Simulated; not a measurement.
**As⁴⁺ in [Ar] 3d10 4s1: an all-electron calculation**

Wanted: eigenvalues, radial structure and energy terms of the arsenic ion As4+.

Method: scalar-relativistic Kohn-Sham, r2SCAN, spin-unpolarised, spherical densities, finite nucleus. Code: a radial shooting solver on a logarithmic mesh, Libxc functionals.

## Step 1: Starting point

- element: arsenic (Z = 33)
- charge: +4
- electrons: 29
- configuration: [Ar] 3d10 4s1
- nuclear rms radius: 4.0968 fm

The outer shells:

As⁴⁺
```
[Ar] core
3d [↑↓][↑↓][↑↓][↑↓][↑↓]
4s [↑ ]
```

## Step 2: The run

Settings of this run:

```text
Z 33
configuration [Ar] 3d10 4s1 4p0 5s0 4d0 4f0
relativity scalar-relativistic
functional r2scan,r2scan
spin unpolarised
nucleus finite rms 4.0968 fm
c 137.035999084
```

**Question.** What will this run give?

**Answer**, as computed:

| quantity | value |
| --- | --- |
| total energy | -2257.28563 hartree |
| exchange-correlation share of it | 3.66 % |
| −T/E | 1.0193 |
| highest occupied level | 4s, -56.615 eV |
| most extended occupied level | 4s, <r> = 1.68 bohr |
| radius at density 0.001 e/bohr³ | 2.84 bohr |
| maxima of the radial density | 3 |
| ionisation energy, NIST | 62.8 (exp.) eV |

**Reading.** The radial density shows 3 maxima for 4 occupied principal shells; where shells overlap, one shows as a shoulder or not at all. Relativity lifts −T/E to 1.019. Minus the highest eigenvalue, 56.615 eV, is 90 % of the tabulated ionisation energy (62.8 eV). Spin polarisation and multiplet splitting are left out.

**Sources of the measured values.**

NIST reports: ionisation energy of As⁴⁺ 62.77 ± 0.06 eV.

The run behind this took 0.15 s on one thread (processor not recorded).
